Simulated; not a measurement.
# CdS₂: a line through a two-coordinate scan, part 2 of 2

Aim: follow the energy of CdS2 (Pa-3, No. 205; 12 atoms in the cell) along one coordinate, normal strain along z, with the other held at engineering shear strain xz = −30 %.

DFT LDA, scalar-relativistic, plane waves, PAW.

### Step 8. Grid point (−30 %, 5 %)

input.yaml reads:

```yaml
crystal:
  lattice:
    - [6.2105401401, 0.0, -0.931581021]
    - [0.0, 6.2105401401, 0.0]
    - [-0.931581021, 0.0, 6.5210671471]
  atoms:
    - { symbol: Cd, position: [0.5, 0.5, 0.0] }
    - { symbol: Cd, position: [0.5, 0.0, 0.5] }
    - { symbol: Cd, position: [0.0, 0.5, 0.5] }
    - { symbol: Cd, position: [0.0, 0.0, 0.0] }
    - { symbol: S, position: [0.0963586531, 0.9036413469, 0.4036413469] }
    - { symbol: S, position: [0.9036413469, 0.4036413469, 0.0963586531] }
    - { symbol: S, position: [0.4036413469, 0.0963586531, 0.9036413469] }
    - { symbol: S, position: [0.5963586531, 0.5963586531, 0.5963586531] }
    - { symbol: S, position: [0.9036413469, 0.0963586531, 0.5963586531] }
    - { symbol: S, position: [0.0963586531, 0.5963586531, 0.9036413469] }
    - { symbol: S, position: [0.5963586531, 0.9036413469, 0.0963586531] }
    - { symbol: S, position: [0.4036413469, 0.4036413469, 0.4036413469] }
basis:
  ecutwfc: 420
kpoints:
  mp_grid: { grid: [6, 6, 6] }
hamiltonian:
  xc: lda
scf:
  occupations: { method: gaussian, width: 0.05 }
output:
  forces: true
  stress: true
  eigenvalues: true
  write_density: true
  write_potential: true
  elf: true
  volumetric_format: npy
```

Launch:

```
$ dft run input.yaml --threads 4 --pin off --max-ram 8192MiB --backend cpu --events-out ev --progress --plain --runs-dir out
```

Log, shortened:

```text
[...]
SCF converged after 8 iterations
Free energy (F): -39429.020251 eV
[...]
E sigma→0 (E₀):  -39429.017336 eV
Entropy (-TS):   -0.005830 eV (-0.486 meV/atom)
Fermi energy:    8.886029 eV
[...]
--- Forces (eV/Å), atoms counted from 1 ---
  atom   1  Cd     0.00000000    -0.00000000    -0.00000000
  atom   2  Cd    -0.00000000     0.00000000     0.00000000
  atom   3  Cd     0.00000000     0.00000000     0.00000000
  atom   4  Cd     0.00000000     0.00000000     0.00000000
  atom   5  S     -0.96986663     0.04554265     0.93946028
  atom   6  S      0.96986663     0.04554265    -0.93946028
  atom   7  S     -2.16089748     1.80566545    -1.78482659
  atom   8  S      2.16089748     1.80566545     1.78482659
[...]
--- Stress (GPa, compression-positive) ---
        3.019502      -0.000000      11.071837
       -0.000000       0.419922       0.000000
       11.071837       0.000000      -0.788248
  P = ⅓ Tr σ = 0.8837 GPa (8.837 kbar)
--- Band table (eV; the first three rows and the last of 80) ---
[...]
```

Wall time 30 s (4 threads of Arm Neoverse V2, shared host); peak memory 1.3 GiB.

Density in a lattice plane of the grid's cell (edges 6.28 and 6.59 Å, at 0.000 of the third edge), which holds Cd.

Ten even steps from '0' (0.04 e/Å³) to '9' (26.59 e/Å³):
```
6310000000000000000025
1000000000000000000011
0000000000000000000000
0000000000000000000000
0000000000000000000000
0000000000000000000000
0000000000000000000000
0000000000011100000000
0000000001365200000000
0000000002696200000000
0000000002563100000000
0000000001110000000000
0000000000000000000000
0000000000000000000000
0000000000000000000000
0000000000000000000000
0000000000000000000000
1110000000000000000000
6520000000000000000013
9720000000000000000027
```
Columns run along the first of these edges and rows up along the second, over one cell in 22 and 20 even steps from the bottom left corner. Atoms in the plane (fractional): Cd at (0.50, 0.50), Cd at (0.00, 0.00).

ELF in the same plane.

Ten even steps from '0' (0.04) to '9' (0.92):
```
7642147877887543111357
4321269986776310001344
2111379998875200001122
2210268999873100001122
7520036888631000024567
9730002332111111257899
8731000011122211379999
8642221112345421489878
7656663124677531489888
7778884135898531488877
7888984135776421366656
8878984124543211122246
8999973112221110000137
9998752111111233200037
7765420000136888630025
2221100001378999862012
2221100002578899973111
4443100013677689962123
7753111345788778741246
9853115777898777511358
```
Columns run along the first of these edges and rows up along the second, over one cell in 22 and 20 even steps from the bottom left corner. Atoms in the plane (fractional): Cd at (0.50, 0.50), Cd at (0.00, 0.00).

Both are smooth fields of the valence electrons: close to the nuclei they are not physical.

The highest ELF values outside the cores: 0.93 in the shell around S, 0.9 Å from S; 0.91 on the S–Cd line, 0.8 Å from S; 0.84 on the S–S line, 1.0 Å from S.

On the map this point reads 264 meV/atom.

### Step 9. A further run, with the input changed

input.yaml, as its differences from that of step 8:

```diff
@@ -19,3 +19,3 @@
 basis:
-  ecutwfc: 420
+  ecutwfc: 30
 kpoints:
@@ -26,9 +26,6 @@
   occupations: { method: gaussian, width: 0.05 }
+  max_iter: 60
 output:
   forces: true
+  eigenvalues: true
   stress: true
-  eigenvalues: true
-  write_density: true
-  write_potential: true
-  elf: true
-  volumetric_format: npy
```

Launch:

```
$ dft run input.yaml --threads 4 --pin off --max-ram 8192MiB --backend cpu --events-out ev --progress --plain --runs-dir out
```

Log, shortened:

```text
Warning: basis.ecutwfc = 30 eV is below the records' recommended 420 eV, and the density's cutoff is lower with it unless basis.ecutrho_ratio is high enough to keep the records' density cutoff: compare with a run at a higher cutoff
Warning: RAYON_NUM_THREADS=4 ignored (pool sized by the plan → 4); use --threads N
[...]
Pseudopotentials: kind: paw
Pseudopotential: Cd, paw, valence charge 20, recommended cutoff 420 eV (normal), Cd.paw
Pseudopotential: S, paw, valence charge 6, recommended cutoff 420 eV (normal), S.paw
Functional definition: SPW92
[...]
Crystal: 12 atoms, lattice volume = 246.133 Å³
Basis set: ecut = 30 eV, 87 PW (Γ)
Bands: 77, of which v1, the nominal top of the filled ones, is band 64 counted from 1 (63 counted from 0)
Symmetry: 4 space group operations
Space group: P21/c (ITA 14), of the structure as read, at distance tolerance 6.3e-5 Å
k-points: 80 of 216
[...]
SCF iter   1: F=—  HF=-36548.234678 eV  |F-HF|=—  |Δ(HF+E_count)|=         —  Δρ=1.46e0  dr2=6.32e3  ethr=1.77e-3  ⟨swp⟩=1.0  Hψ=7367  notcnv=0
[...]
SCF iter   9: F=-31135.819936 eV  HF=-31135.819936 eV  |F-HF|=6.69e-10  |Δ(HF+E_count)|=   3.78e-8  Δρ=4.71e-7  dr2=8.87e-10  ethr=5.33e-11  ⟨swp⟩=2.0  Hψ=16006  notcnv=0
[...]
SCF converged after 9 iterations
Free energy (F): -31135.819936 eV
[...]
E sigma→0 (E₀):  -31135.817148 eV
Entropy (-TS):   -0.005576 eV (-0.465 meV/atom)
Fermi energy:    29.721929 eV
[...]
--- Forces (eV/Å), atoms counted from 1 ---
  atom   1  Cd     0.00000000     0.00000000     0.00000000
  atom   2  Cd     0.00000000    -0.00000000     0.00000000
  atom   3  Cd     0.00000000     0.00000000     0.00000000
  atom   4  Cd     0.00000000     0.00000000     0.00000000
  atom   5  S    -29.52769552    -4.85753519    11.18695998
  atom   6  S     29.52769552    -4.85753519   -11.18695998
  atom   7  S    -19.16753969     1.24176825   -26.16954053
  atom   8  S     19.16753969     1.24176825    26.16954053
[...]
--- Stress (GPa, compression-positive) ---
    -2199.881311      -0.000000      21.054253
       -0.000000   -2222.818261       0.000000
       21.054253       0.000000   -2301.107392
  P = ⅓ Tr σ = -2241.2690 GPa (-22412.690 kbar)
--- Band table (eV; the first three rows and the last of 80) ---
[...]
```

It took 1.3 s on 4 threads of Arm Neoverse V2, shared host; peak memory 0.34 GiB.

### Step 10. Can this result be trusted?

The run converged and reported no error, with warnings (cutoff below recommended). It gives a pressure of -2241 GPa and a largest force of 32.5 eV/Å, far from the sound run.

In the input, basis.ecutwfc is 30. The cutoff lies far under what these potentials need. The potentials' recommended cutoff is 420 eV.

The way back: set basis.ecutwfc to 420.

```
    run     ending    energy change  pressure (GPa)  gap (eV)  force (eV/Å)  cycles   time
 step 8  converged                0             0.9      0.00          3.33       8   30 s
altered  converged  +691.10 eV/atom         -2241.3      0.00         32.46       9  1.3 s
```

Changing the cutoff moves the energy by +691.10 eV/atom, and the pressure goes from 0.9 to -2241.3 GPa and the largest force goes from 3.33 to 32.46 eV/Å. The lower cutoff gives the higher energy: the smaller basis describes the state less well. The log warns that the cutoff is under what these potentials recommend, so the shift is basis error.

### Step 11. The run at (−30 %, 10 %)

input.yaml, as its differences from that of step 8:

```diff
@@ -4,3 +4,3 @@
     - [0.0, 6.2105401401, 0.0]
-    - [-0.931581021, 0.0, 6.5210671471]
+    - [-0.931581021, 0.0, 6.8315941541]
   atoms:
@@ -30,5 +30 @@
   eigenvalues: true
-  write_density: true
-  write_potential: true
-  elf: true
-  volumetric_format: npy
```

Launch:

```
$ dft run input.yaml --threads 4 --pin off --max-ram 8192MiB --backend cpu --events-out ev --progress --plain --runs-dir out
```

Log, shortened:

```text
Warning: RAYON_NUM_THREADS=4 ignored (pool sized by the plan → 4); use --threads N
[...]
Pseudopotentials: kind: paw
Pseudopotential: Cd, paw, valence charge 20, recommended cutoff 420 eV (normal), Cd.paw
Pseudopotential: S, paw, valence charge 6, recommended cutoff 420 eV (normal), S.paw
Functional definition: SPW92
[...]
Crystal: 12 atoms, lattice volume = 258.110 Å³
Basis set: ecut = 420 eV, 5083 PW (Γ)
Bands: 77, of which v1, the nominal top of the filled ones, is band 64 counted from 1 (63 counted from 0)
Symmetry: 4 space group operations
Space group: P21/c (ITA 14), of the structure as read, at distance tolerance 6.4e-5 Å
k-points: 80 of 216
[...]
SCF iter   1: F=—  HF=-39429.003327 eV  |F-HF|=—  |Δ(HF+E_count)|=         —  Δρ=8.39e-3  dr2=1.80e-1  ethr=1.77e-3  ⟨swp⟩=6.1  Hψ=24771  notcnv=0  defer=105
[...]
SCF iter   8: F=-39428.944334 eV  HF=-39428.944334 eV  |F-HF|=4.15e-8  |Δ(HF+E_count)|=   8.60e-8  Δρ=5.19e-6  dr2=8.44e-8  ethr=7.81e-11  ⟨swp⟩=10.9  Hψ=27274  notcnv=0
[...]
SCF converged after 8 iterations
Free energy (F): -39428.944334 eV
[...]
E sigma→0 (E₀):  -39428.941768 eV
Entropy (-TS):   -0.005131 eV (-0.428 meV/atom)
Fermi energy:    8.155222 eV
[...]
--- Forces (eV/Å), atoms counted from 1 ---
  atom   1  Cd     0.00000000    -0.00000000     0.00000000
  atom   2  Cd     0.00000000     0.00000000     0.00000000
  atom   3  Cd     0.00000000     0.00000000     0.00000000
  atom   4  Cd     0.00000000    -0.00000000    -0.00000000
  atom   5  S     -1.12027634     0.08377964     0.94231389
  atom   6  S      1.12027634     0.08377964    -0.94231389
  atom   7  S     -1.78330473     1.23794399    -1.28763353
  atom   8  S      1.78330473     1.23794399     1.28763353
[...]
--- Stress (GPa, compression-positive) ---
        0.110550      -0.000000       9.828572
       -0.000000      -2.324496       0.000000
        9.828572       0.000000      -4.155795
  P = ⅓ Tr σ = -2.1232 GPa (-21.232 kbar)
--- Band table (eV; the first three rows and the last of 80) ---
[...]
```

Wall time 21 s (4 threads of Arm Neoverse V2, shared host); peak memory 1.4 GiB.

Energy on the map's scale: 270 meV/atom.

### Step 12. Grid point (−30 %, 15 %)

input.yaml, as its differences from that of step 11:

```diff
@@ -4,3 +4,3 @@
     - [0.0, 6.2105401401, 0.0]
-    - [-0.931581021, 0.0, 6.8315941541]
+    - [-0.931581021, 0.0, 7.1421211611]
   atoms:
```

Launch:

```
$ dft run input.yaml --threads 4 --pin off --max-ram 8192MiB --backend cpu --events-out ev --progress --plain --runs-dir out
```

Log, shortened:

```text
Warning: RAYON_NUM_THREADS=4 ignored (pool sized by the plan → 4); use --threads N
[...]
Pseudopotentials: kind: paw
Pseudopotential: Cd, paw, valence charge 20, recommended cutoff 420 eV (normal), Cd.paw
Pseudopotential: S, paw, valence charge 6, recommended cutoff 420 eV (normal), S.paw
Functional definition: SPW92
[...]
Crystal: 12 atoms, lattice volume = 270.088 Å³
Basis set: ecut = 420 eV, 5273 PW (Γ)
Bands: 77, of which v1, the nominal top of the filled ones, is band 64 counted from 1 (63 counted from 0)
Symmetry: 4 space group operations
Space group: P21/c (ITA 14), of the structure as read, at distance tolerance 6.5e-5 Å
k-points: 80 of 216
[...]
SCF iter   1: F=—  HF=-39428.711088 eV  |F-HF|=—  |Δ(HF+E_count)|=         —  Δρ=8.30e-3  dr2=1.89e-1  ethr=1.77e-3  ⟨swp⟩=6.1  Hψ=24833  notcnv=0  defer=77
[...]
SCF iter   7: F=-39428.649293 eV  HF=-39428.649293 eV  |F-HF|=2.04e-8  |Δ(HF+E_count)|=   9.97e-8  Δρ=6.00e-6  dr2=8.32e-8  ethr=7.81e-11  ⟨swp⟩=10.4  Hψ=28080  notcnv=0
[...]
SCF converged after 7 iterations
Free energy (F): -39428.649293 eV
[...]
E sigma→0 (E₀):  -39428.646648 eV
Entropy (-TS):   -0.005289 eV (-0.441 meV/atom)
Fermi energy:    7.505551 eV
[...]
--- Forces (eV/Å), atoms counted from 1 ---
  atom   1  Cd    -0.00000000     0.00000000    -0.00000000
  atom   2  Cd     0.00000000     0.00000000    -0.00000000
  atom   3  Cd     0.00000000     0.00000000     0.00000000
  atom   4  Cd    -0.00000000    -0.00000000    -0.00000000
  atom   5  S     -1.22415246     0.08533603     0.99320249
  atom   6  S      1.22415246     0.08533603    -0.99320249
  atom   7  S     -1.43642974     0.75500763    -0.79958187
  atom   8  S      1.43642974     0.75500763     0.79958187
[...]
--- Stress (GPa, compression-positive) ---
       -2.027758       0.000000       8.652974
        0.000000      -4.346391      -0.000000
        8.652975      -0.000000      -6.332248
  P = ⅓ Tr σ = -4.2355 GPa (-42.355 kbar)
--- Band table (eV; the first three rows and the last of 80) ---
[...]
```

It took 22 s on 4 threads of Arm Neoverse V2, shared host; peak memory 1.4 GiB.

Energy on the map's scale: 295 meV/atom.

### Step 13. The line in numbers

The summary covers parts 1 to 2.

| normal strain along z (%) | step | energy (meV/atom) | slope (meV/atom per %) | pressure (GPa) | largest force on an atom (eV/Å) |
| --- | --- | --- | --- | --- | --- |
| −15 | 3 | 732 | −63 | 32.6 | 7.42 |
| −10 | 4 | 487 | −36 | 20.0 | 6.29 |
| −5 | 5 | 352 | −19 | 11.3 | 5.24 |
| 0 | 6 | 286 | −8 | 5.2 | 4.24 |
| 5 | 8 | 264 | −1 | 0.9 | 3.33 |
| 10 | 11 | 270 | 3 | −2.1 | 2.52 |
| 15 | 12 | 295 | 6 | −4.2 | 1.81 |

Energies count from the relaxed crystal. Slopes come from the forces (and the stress, where the cell changes), not from differences of energies.

```
                                                                                                            run                                      outcome
step 7, run with occupations.method methfessel_paxton, occupations.width 0.1, ecutwfc left out (against step 6)                                 0.0 meV/atom
                                                                   step 9, run with ecutwfc 30 (against step 8)  converged, 9 SCF cycles; not a sound result
```

Along the line the energy is lowest at 5 %, 264 meV/atom from the zero. A fit to energies and slopes at the lowest point and its two neighbours puts the minimum at 6.0 %, with a curvature of about 0.98 meV/atom per %². Divided by the reference volume, that is a stiffness of about 79 GPa for this pattern of strain, with the ions clamped. The highest point computed, at −15 %, lies 468 meV/atom above the lowest. This is one cut through a surface in two coordinates; the map's lowest point lies off it. A rigid map gives upper bounds: relaxing the other coordinates can only lower a point. The gap on the mesh closes on part of the grid. Spin polarisation is off in the runs that give these values; a magnetic solution could lie lower.

These are semilocal Kohn-Sham gaps, which aren't the measured quantity. Such gaps usually fall short of the measured ones.
